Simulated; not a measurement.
# N on an O site in BPO4

What does a N on an O site cost in BPO4, and how do its neighbours move? It is set in a cell of 48 host atoms, in the charges +1, 0, -1.

Method: DFT PBE, scalar-relativistic, plane waves, PAW.

3 further runs of the same task are left out: 3 set aside as unsound or not needed.

### 1 The system as given

It takes space group I-4 (No. 82, tetragonal). Conventional cell: a = 4.436 Å, b = 4.436 Å, c = 6.708 Å, α = 90.00°, β = 90.00°, γ = 90.00°. B (site symmetry -4) has 4 O at 1.47 Å as nearest neighbours. Around P (site symmetry -4) lie 4 O at 1.55 Å. O (site symmetry 1) has 1 B at 1.47 Å and 1 P at 1.55 Å as nearest neighbours.

Structure file:

```
CELL_PARAMETERS angstrom
-2.21777 2.21777 3.35386
2.21777 -2.21777 3.35386
2.21777 2.21777 -3.35386
ATOMIC_POSITIONS crystal
B 0.25000 0.75000 0.50000
P 0.00000 0.00000 0.00000
O 0.25953 0.38580 0.39144
O 0.61420 0.00564 0.87373
O 0.99436 0.86809 0.60856
O 0.13191 0.74047 0.12627
```

It goes back to an entry of the Materials Project, which need not be the stable form.

It is the result of an earlier relaxation at this level (volume 11.00 Å³/atom; gap on the mesh: 7.26 eV).

The host's static dielectric tensor, from an earlier linear-response run, has a mean of 4.99.

The perfect supercell (rows -2 0 -2; 0 2 2; 2 0 0 in vectors of this cell) comes from an earlier run at this level (48 atoms, E(σ→0) -25481.2331 eV, gap 7.26 eV on its own mesh).

### 2 Setting up the defect

The atom at (0.497, 0.193, 0.127) of the supercell is replaced. The other atoms start on their ideal sites. Its neighbours are 1 B at 1.47 Å, 1 P at 1.55 Å.

### 3 Relaxing the defect, charge 0

Contents of input.yaml:

```yaml
crystal:
  lattice:
    - [0.0, -8.871071045, 0.0]
    - [8.871071045, 0.0, 0.0]
    - [-4.4355355225, 4.4355355225, 6.7077189198]
  atoms:
    - { symbol: B, position: [0.625, 0.375, 0.25], spin: 0.333 }
    - { symbol: B, position: [0.625, 0.875, 0.25] }
    - { symbol: B, position: [0.625, 0.375, 0.75] }
    - { symbol: B, position: [0.125, 0.375, 0.25] }
    - { symbol: B, position: [0.625, 0.875, 0.75] }
    - { symbol: B, position: [0.125, 0.875, 0.25] }
    - { symbol: B, position: [0.125, 0.375, 0.75] }
    - { symbol: B, position: [0.125, 0.875, 0.75] }
    - { symbol: P, position: [0.5, 0.5, 0.5] }
    - { symbol: P, position: [0.5, 0.0, 0.5] }
    - { symbol: P, position: [0.5, 0.5, 0.0] }
    - { symbol: P, position: [0.0, 0.5, 0.5] }
    - { symbol: P, position: [0.5, 0.0, 0.0], spin: 0.333 }
    - { symbol: P, position: [0.0, 0.0, 0.5] }
    - { symbol: P, position: [0.0, 0.5, 0.0] }
    - { symbol: P, position: [0.0, 0.0, 0.0] }
    - { symbol: "N", position: [0.4971805541, 0.1929022469, 0.1269480416], spin: 0.333 }
    - { symbol: O, position: [0.4971805541, 0.6929022469, 0.1269480416] }
    - { symbol: O, position: [0.4971805541, 0.1929022469, 0.6269480416] }
    - { symbol: O, position: [0.9971805541, 0.1929022469, 0.1269480416] }
    - { symbol: O, position: [0.4971805541, 0.6929022469, 0.6269480416] }
    - { symbol: O, position: [0.9971805541, 0.6929022469, 0.1269480416] }
    - { symbol: O, position: [0.9971805541, 0.1929022469, 0.6269480416] }
    - { symbol: O, position: [0.9971805541, 0.6929022469, 0.6269480416] }
    - { symbol: O, position: [0.0659542053, 0.0028194459, 0.8730519584] }
    - { symbol: O, position: [0.0659542053, 0.5028194459, 0.8730519584] }
    - { symbol: O, position: [0.0659542053, 0.0028194459, 0.3730519584] }
    - { symbol: O, position: [0.5659542053, 0.0028194459, 0.8730519584] }
    - { symbol: O, position: [0.0659542053, 0.5028194459, 0.3730519584] }
    - { symbol: O, position: [0.5659542053, 0.5028194459, 0.8730519584] }
    - { symbol: O, position: [0.5659542053, 0.0028194459, 0.3730519584] }
    - { symbol: O, position: [0.5659542053, 0.5028194459, 0.3730519584] }
    - { symbol: O, position: [0.6297674875, 0.4340457947, 0.6269480416] }
    - { symbol: O, position: [0.6297674875, 0.9340457947, 0.6269480416] }
    - { symbol: O, position: [0.6297674875, 0.4340457947, 0.1269480416] }
    - { symbol: O, position: [0.1297674875, 0.4340457947, 0.6269480416] }
    - { symbol: O, position: [0.6297674875, 0.9340457947, 0.1269480416] }
    - { symbol: O, position: [0.1297674875, 0.9340457947, 0.6269480416] }
    - { symbol: O, position: [0.1297674875, 0.4340457947, 0.1269480416] }
    - { symbol: O, position: [0.1297674875, 0.9340457947, 0.1269480416] }
    - { symbol: O, position: [0.8070977531, 0.3702325125, 0.3730519584] }
    - { symbol: O, position: [0.8070977531, 0.8702325125, 0.3730519584] }
    - { symbol: O, position: [0.8070977531, 0.3702325125, 0.8730519584] }
    - { symbol: O, position: [0.3070977531, 0.3702325125, 0.3730519584] }
    - { symbol: O, position: [0.8070977531, 0.8702325125, 0.8730519584] }
    - { symbol: O, position: [0.3070977531, 0.8702325125, 0.3730519584] }
    - { symbol: O, position: [0.3070977531, 0.3702325125, 0.8730519584] }
    - { symbol: O, position: [0.3070977531, 0.8702325125, 0.8730519584] }
  host:
    lattice:
      - [-2.2177677612, 2.2177677612, 3.3538594599]
      - [2.2177677612, -2.2177677612, 3.3538594599]
      - [2.2177677612, 2.2177677612, -3.3538594599]
    atoms:
      - { symbol: B, position: [0.25, 0.75, 0.5] }
      - { symbol: P, position: [0.0, 0.0, 0.0] }
      - { symbol: O, position: [0.2595349749, 0.3858044938, 0.3914433855] }
      - { symbol: O, position: [0.6141955062, 0.0056388917, 0.8737304811] }
      - { symbol: O, position: [0.9943611083, 0.8680915894, 0.6085566145] }
      - { symbol: O, position: [0.1319084106, 0.7404650251, 0.1262695189] }
basis:
  ecutwfc: 420
  xc_grid: 2
kpoints:
  mp_grid: { grid: [2, 2, 2], shift: [0.0, 0.0, 0.0] }
hamiltonian:
  xc: pbe
scf:
  occupations: { method: gaussian, width: 0.01 }
output:
  forces: true
  stress: false
  eigenvalues: true
  populations: true
  charged_corrections:
    defect_position: [0.49718055, 0.19290225, 0.12694804]
    epsilon: [[4.8402, 0.0, 0.0], [0.0, 4.8402, 0.0], [0.0, 0.0, 5.291]]
magnetization:
  spin_polarized: true
relax:
  adjacent_minimum: "off"
  f_tol: 0.025
  max_steps: 45
```

The run is started by

```bash
$ dft run input.yaml --threads 4 --pin off --max-ram 6144MiB --backend cpu --events-out ev --progress --plain --runs-dir out
```

Output (excerpt; [...] marks lines left out):

```text
Warning: RAYON_NUM_THREADS=4 ignored (pool sized by the plan → 4); use --threads N
[...]
Pseudopotentials: kind: paw
Pseudopotential: B, paw, valence charge 3, recommended cutoff 420 eV (normal), B.paw
Pseudopotential: P, paw, valence charge 5, recommended cutoff 420 eV (normal), P.paw
Pseudopotential: N, paw, valence charge 5, recommended cutoff 420 eV (normal), N.paw
Pseudopotential: O, paw, valence charge 6, recommended cutoff 420 eV (normal), O.paw
Functional definition: PBE
[...]
Crystal: 48 atoms, lattice volume = 527.870 Å³
Basis set: ecut = 420 eV, 10299 PW (Γ), exchange–correlation on 120×120×128 points (8 copies of the dense FFT grid, shifted against one another)
[...]
spin-set hold released at iteration 9 (site moments contracting): the magnetisation degrees of freedom join the quasi-Newton model from the next iteration; the mixer history was flushed
[...]
relax step   1: F+E_penalty+E_count = -25295.13358128 eV  Δ(F+E_penalty+E_count) = +0.000e0 eV  max|allowed force component| = 1.698e0 eV/Å  Δτ_max = 0.0000 Å  (15 SCF iters, dr2 threshold 1.56e-5 eV, accepted)
[...]
Starting moments: Σ|m| = 0.999 μB on 3 of 48 sites; this step starts from the density that it was given
[...]
spin=Collinear: Resta preconditioning applied to the charge; magnetization (m = ρ↑ − ρ↓) channel mixes plain (no charge-response kernel on spin).
[...]
SCF iter   3: F=—  HF=-25295.235131 eV  |F-HF|=—  |Δ(HF+E_count)|=   1.07e-3  Δρ=3.03e-4 (↑2.48e-4 ↓3.03e-4)  dr2=5.58e-4  dr2_m=6.55e-5  M=1.000 μB ∫|m|=1.076 μB  β_m=0.57  ethr=3.82e-6  ⟨swp⟩=3.6  Hψ=3966  notcnv=0  defer=659
[...]
```

### 4 The output, continued: N on a O site (g), charge +0, atoms relaxed at the host's cell

The log, continued (excerpt; [...] marks lines left out):

```text
SCF iter   4: F=-25295.235188 eV  HF=-25295.235189 eV  |F-HF|=1.26e-6  |Δ(HF+E_count)|=   5.84e-5  Δρ=7.31e-5 (↑5.61e-5 ↓7.31e-5)  dr2=5.05e-5  dr2_m=4.06e-6  M=1.000 μB ∫|m|=1.076 μB  β_m=0.65  ethr=3.92e-8  ⟨swp⟩=15.9  Hψ=17975  notcnv=0
[...]
  atom   2  B      0.00761117     0.00059864    -0.00305531
  atom   3  B     -0.00167514    -0.00026439    -0.00402612
  atom   4  B      0.00182174    -0.00198041     0.00021686
  atom   5  B      0.00389950     0.00121097     0.00333850
  atom   6  B     -0.00048824    -0.00084982     0.00059057
  atom   7  B      0.00104794    -0.00032534     0.00040479
  atom   8  B      0.00298895    -0.00034841    -0.00351391
[...]
--- Band table (eV; the first three rows and the last of 16) ---
[...]
```

(Continued in part 2 of 4.)

Run times: 7 of the runs behind this took 3.1 s to 6.8 min of wall time each (median 64 s), on 4 threads of Arm Neoverse V1 or Intel Xeon 6975P-C (Granite Rapids). Among them: PBE single point (48 atoms), 5 s; PBE phonon run, 64 s; PBE relaxation (3 runs, 48 atoms), 3.2 to 6.8 min each. The times give a sense of scale, and aren't a controlled comparison. The machines were shared, and the program was a development build.
